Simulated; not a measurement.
# SiO2: the cost of one run

Program: an electronic-structure code. Level of theory: DFT PBE+D3(BJ), scalar-relativistic, plane waves, PAW. These are calculated values, not measurements.

17 further runs of the same task are left out: 1 that didn't finish, 16 set aside as unsound or not needed.

## (1) Starting point

It takes space group P3_221 (No. 154, trigonal). Conventional cell: a = 4.917 Å, b = 4.917 Å, c = 5.423 Å, α = 90.00°, β = 90.00°, γ = 120.00°. Si (site symmetry 2) is surrounded by 4 O at 1.62 to 1.63 Å. O (site symmetry 1) is surrounded by 2 Si at 1.62 to 1.63 Å.

Structure file:

```
CELL_PARAMETERS angstrom
4.91748 0.00000 0.00000
-2.45874 4.25866 0.00000
0.00000 0.00000 5.42262
ATOMIC_POSITIONS crystal
Si 0.46625 0.00000 0.66667
Si 0.00000 0.46625 0.33333
Si 0.53375 0.53375 0.00000
O 0.27371 0.41019 0.22002
O 0.58981 0.86351 0.88669
O 0.13649 0.72629 0.55335
O 0.41019 0.27371 0.77998
O 0.86351 0.58981 0.11331
O 0.72629 0.13649 0.44665
```

This cell was relaxed beforehand with the same method: volume 12.62 Å³/atom, gap on the mesh 5.84 eV.

## (2) Plan of the line

Atoms count from 1 in the order of the input.

The energy is mapped over a free internal coordinate and the cell.

The axes are (1) shift of Si1 along [1 0 0], its symmetry partners moved as symmetry demands (measured in the relaxed cell): 7 values from −0.195 Å; (2) c/a of the conventional cell at fixed volume: 7 values from 1.014 to 1.191.

Nothing else is relaxed (all other coordinates fixed). Energies count from the relaxed crystal. Points are written as (first, second).

## (3) The run at (−0.195 Å, 1.014)

input.yaml reads:

```yaml
crystal:
  lattice:
    - [5.0560839077, 0.0, 0.0]
    - [-2.5280419538, 4.3786971077, 0.0]
    - [0.0, 0.0, 5.1293971243]
  atoms:
    - { symbol: Si, position: [0.4265949505, 0.0, 0.6666666667] }
    - { symbol: Si, position: [0.0, 0.4265949505, 0.3333333333] }
    - { symbol: Si, position: [0.5734050495, 0.5734050495, 0.0] }
    - { symbol: O, position: [0.2737061067, 0.4101938265, 0.220018525] }
    - { symbol: O, position: [0.5898061735, 0.8635122802, 0.8866851916] }
    - { symbol: O, position: [0.1364877198, 0.7262938933, 0.5533518583] }
    - { symbol: O, position: [0.4101938265, 0.2737061067, 0.779981475] }
    - { symbol: O, position: [0.8635122802, 0.5898061735, 0.1133148084] }
    - { symbol: O, position: [0.7262938933, 0.1364877198, 0.4466481417] }
basis:
  ecutwfc: 520.0
kpoints:
  mp_grid: { grid: [6, 6, 4] }
hamiltonian:
  xc: pbe
  pseudopotentials: { kind: paw, paw: { folder: soft_1 } }
  dispersion: d3bj
scf:
  occupations: { method: gaussian, width: 0.05 }
output:
  forces: true
  stress: true
  eigenvalues: true
  write_density: true
  write_potential: true
  elf: true
  volumetric_format: npy
```

On the command line:

```console
$ dft run input.yaml --threads 2 --pin off --max-ram 4096MiB --backend cpu --events-out ev --progress --plain --runs-dir out
```

**Question.** How long does this run take on 2 threads of Arm Neoverse N1, shared host, and how much memory does it need?

About 16 s, with a peak of 0.39 GiB.
